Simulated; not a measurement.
Nudged elastic band run: Al8BN8F3

input.yaml

```yaml
crystal:
  lattice:
    - [6.226, 0.0, 0.0]
    - [-3.113, 5.391874, 0.0]
    - [0.0, 0.0, 15.38328]
  atoms:
    - { symbol: Al, position: [0.1666667, 0.3333333, 0.0650056] }
    - { symbol: Al, position: [0.33824829, 0.15065694, 0.23182657] }
    - { symbol: "N", position: [0.17369993, 0.32696565, 0.19933919] }
    - { symbol: "N", position: [0.41106365, 0.01061412, 0.33916754] }
    - { symbol: Al, position: [0.1666667, 0.8333333, 0.0650056] }
    - { symbol: Al, position: [0.32617705, 0.66400892, 0.23194658] }
    - { symbol: "N", position: [0.15856951, 0.82633054, 0.18719403] }
    - { symbol: "N", position: [0.36936381, 0.78417731, 0.34746027] }
    - { symbol: Al, position: [0.6666667, 0.3333333, 0.0650056] }
    - { symbol: Al, position: [0.83871139, 0.17684319, 0.22901553] }
    - { symbol: "N", position: [0.66915677, 0.33894998, 0.19053458] }
    - { symbol: "N", position: [0.91784989, -0.10940608, 0.44173272] }
    - { symbol: Al, position: [0.6666667, 0.8333333, 0.0650056] }
    - { symbol: Al, position: [0.8312479, 0.67216497, 0.21906969] }
    - { symbol: "N", position: [0.66610916, 0.84123527, 0.19467771] }
    - { symbol: "N", position: [0.92828967, 0.8616323, 0.37150104] }
    - { symbol: B, position: [0.59359969, 0.21528349, 0.39620029] }
    - { symbol: F, position: [0.63521591, 0.19658119, 0.47858231] }
    - { symbol: F, position: [0.85768511, 0.26156734, 0.34512676] }
    - { symbol: F, position: [0.57564248, 0.42355315, 0.37289067] }
basis:
  ecutwfc: 420.0
kpoints:
  mp_grid: { grid: [3, 3, 1] }
hamiltonian:
  xc: pbe
  dispersion: d3bj
  pseudopotentials: { kind: paw, paw: { folder: soft_1 } }
scf:
  occupations: { method: gaussian, width: 0.05 }
  lower_state_search: "off"
  max_iter: 98
neb:
  images: 5
  f_tol: 0.05
  initial_path: idpp
  max_iterations: 48
  constraints: [{ sites: [0, 4, 8, 12] }]
  final_atoms:
    - { symbol: Al, position: [0.16666667, 0.33333334, 0.06500564] }
    - { symbol: Al, position: [0.34111065, 0.16446056, 0.22959363] }
    - { symbol: "N", position: [0.16563798, 0.32493503, 0.19274693] }
    - { symbol: "N", position: [0.42501231, 0.10293192, 0.34256375] }
    - { symbol: Al, position: [0.16666668, 0.83333336, 0.06500564] }
    - { symbol: Al, position: [0.31017967, 0.65841965, 0.23416203] }
    - { symbol: "N", position: [0.16419858, 0.83854615, 0.18526082] }
    - { symbol: "N", position: [0.52781949, 0.78587834, 0.34473326] }
    - { symbol: Al, position: [0.66666667, 0.33333334, 0.06500564] }
    - { symbol: Al, position: [0.82444044, 0.16651772, 0.23110153] }
    - { symbol: "N", position: [0.66661899, 0.33773841, 0.18444887] }
    - { symbol: "N", position: [0.60966638, 0.03602572, 0.33419733] }
    - { symbol: Al, position: [0.66666668, 0.83333336, 0.06500564] }
    - { symbol: Al, position: [0.83283826, 0.66398916, 0.23609165] }
    - { symbol: "N", position: [0.65788817, 0.83060632, 0.18223165] }
    - { symbol: "N", position: [0.68291705, 0.71425545, 0.33609452] }
    - { symbol: B, position: [0.35025339, 0.1362915, 0.42598756] }
    - { symbol: F, position: [1.0069218, 0.52779095, 0.30642285] }
    - { symbol: F, position: [0.43611075, 0.09814934, 0.50032565] }
    - { symbol: F, position: [0.18194318, 0.21110287, 0.42995406] }
  order_check: true
```

Run as:

```bash
$ dft run input.yaml --threads 2 --pin off --max-ram 5120MiB --backend cpu --events-out ev --progress --plain --runs-dir out
```

Output, in part (warnings, iteration lines):

```
WARN: NEB end point (image 0): max|allowed force component| = 8.755e-1 eV/Å (the criterion of neb.relax_end_points is 1.000e-2). That is over neb.f_tol: it is no minimum, so the barrier can be far off. Relax it first
NEB end point (image 6): max|allowed force component| = 1.399e-2 eV/Å (the criterion of neb.relax_end_points is 1.000e-2)
NEB iter   1: max|band force component| = 1.192e1 eV/Å  barrier→ = 13.3380 eV  barrier← = 13.2501 eV  Δτ_max = 0.2000 Å  (149 SCF iters)
NEB iter   2: max|band force component| = 9.074e0 eV/Å  barrier→ = 8.1674 eV  barrier← = 8.0796 eV  Δτ_max = 0.2000 Å  (82 SCF iters)
NEB iter   3: max|band force component| = 5.640e1 eV/Å  barrier→ = 10.6450 eV  barrier← = 10.5572 eV  Δτ_max = 0.1162 Å  (80 SCF iters)
NEB iter   4: max|band force component| = 7.207e0 eV/Å  barrier→ = 5.5062 eV  barrier← = 5.4183 eV  Δτ_max = 0.2000 Å  (79 SCF iters)
NEB iter   5: max|band force component| = 3.914e0 eV/Å  barrier→ = 4.8529 eV  barrier← = 4.7651 eV  Δτ_max = 0.2000 Å  (61 SCF iters)
NEB iter   6: max|band force component| = 2.039e0 eV/Å  barrier→ = 4.2358 eV  barrier← = 4.1479 eV  Δτ_max = 0.2000 Å  (57 SCF iters)
NEB iter   7: max|band force component| = 2.056e0 eV/Å  barrier→ = 4.0830 eV  barrier← = 3.9952 eV  Δτ_max = 0.1021 Å  (62 SCF iters)
NEB iter   8: max|band force component| = 2.330e0 eV/Å  barrier→ = 3.9284 eV  barrier← = 3.8406 eV  Δτ_max = 0.1028 Å  (67 SCF iters)
[... lines left out ...]
NEB iter  48: max|band force component| = 1.244e0 eV/Å  barrier→ = 1.1683 eV  barrier← = 1.0804 eV  CI = image 2  Δτ_max = 0.2000 Å  (60 SCF iters)
Error: NEB band did not converge after 48 iterations: max|band force component| = 1.24e0 eV/Å (threshold 5.0e-2); raise `neb.max_iterations` in a new run, which can start from the last band evaluated (`neb.initial_path`, with `crystal.atoms` and `neb.final_atoms` set to its first and last images), …
```

The run ended unconverged. The band didn't meet its force threshold, so its energies are provisional: the largest band force was still 1.24 eV/Å, and over the last iterations the top moved between 0.94 and 1.17 eV. Neighbouring images lie up to 4.0 Å apart, so the band is torn or far too coarse. The end points aren't both relaxed to the band's threshold either. Inner images lie below an end point, which means an intermediate or an end that isn't the lowest structure nearby. Limits of this set-up: coarse k mesh, thin slab, slab without dipole correction, a typed lattice constant that wasn't relaxed here.

Final band (atoms are numbered from 1 in the order of the input):

```tsv
image	path coordinate (Å)	energy (eV)	N4–N8 (Å)	Al10–F19 (Å)	N12–N16 (Å)
0	0.00	0.00	1.31	1.85	1.10
1	3.78	1.15	1.32	1.76	1.11
2	7.70	1.17	1.24	3.46	1.11
3	11.70	0.04	1.33	3.83	1.11
4	15.71	-0.27	1.42	4.25	1.10
5	19.71	0.37	2.41	4.53	2.20
6	23.72	0.09	2.36	4.71	2.27
```

Time of the run: 50 min on 2 threads of Arm Neoverse V1, on a shared host, peak memory 1.6 GiB.
